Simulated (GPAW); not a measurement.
The system is As2Se.

```
CELL_PARAMETERS angstrom
-3.52942 3.52942 2.65357
3.52942 -3.52942 2.65357
3.52942 3.52942 -2.65357
ATOMIC_POSITIONS crystal
Se 0.25000 0.75000 0.50000
Se 0.50000 0.50000 0.00000
As 0.87500 0.12500 0.25000
As 0.87500 0.62500 0.75000
As 0.37500 0.12500 0.25000
As 0.87500 0.12500 0.75000
```

The cell comes from a database or a generator and needn't be the stable form of this composition.

| Property | Result |
| --- | --- |
| Program | GPAW 26.7.0 |
| Task | relaxation of cell and atoms |
| Functional | PBEsol |
| Dispersion | D3 |
| Potentials or basis | PAW data sets generated in the run's folder for this functional |
| Cutoff | 600 eV |
| Basis | pw |
| k mesh | 5 × 5 × 5 |
| Occupations | fermi-dirac, width 0.05 eV |
| Spin | no spin polarisation |

At the start: pressure -4.4 GPa; volume 22.04 Å³/atom.

Where does the relaxation end?

Over 9 steps the energy falls by 18.8 meV/atom and the volume is 20.73 Å³/atom (-5.9 %); space group I4_1/amd (No. 141, to 0.05 Å).

The path:
| step | energy change (eV) | largest force (eV/Å) | pressure (GPa) | volume (Å³) |
| --- | --- | --- | --- | --- |
| 1 | 0.0000 | 0.0000 | -4.44 | 132.22 |
| 2 | -0.0154 | 0.0000 | -4.15 | 131.64 |
| 3 | -0.1077 | 0.0000 | 0.32 | 124.33 |
| 4 | -0.1084 | 0.0000 | -0.02 | 124.81 |
| 5 | -0.1087 | 0.0000 | -0.08 | 124.89 |
| 6 | -0.1111 | 0.0000 | -0.37 | 125.15 |
| 7 | -0.1124 | 0.0000 | -0.34 | 124.97 |
| 8 | -0.1130 | 0.0001 | -0.13 | 124.56 |
| 9 | -0.1131 | 0.0001 | -0.02 | 124.40 |

Final structure:
```yaml
crystal:
  lattice:
    - [-3.43908, 3.43908, 2.62947]
    - [3.43908, -3.43908, 2.62947]
    - [3.43908, 3.43908, -2.62947]
  atoms:
    - { symbol: Se, position: [0.25000, 0.75000, 0.50000] }
    - { symbol: Se, position: [0.50000, 0.50000, 0.00000] }
    - { symbol: As, position: [0.87500, 0.12500, 0.25000] }
    - { symbol: As, position: [0.87500, 0.62500, 0.75000] }
    - { symbol: As, position: [0.37500, 0.12500, 0.25000] }
    - { symbol: As, position: [0.87500, 0.12500, 0.75000] }
```

Caveat: the real-space grid changes only in steps as the cell moves; pairwise dispersion overbinds metals, which lowers pressure and volume.

The PBEsol+D3 cell relaxation behind this (6 atoms in its input) needed 2.5 min of wall time on one thread of Intel Xeon 6975P-C (Granite Rapids). The host was shared, so the time is rough.
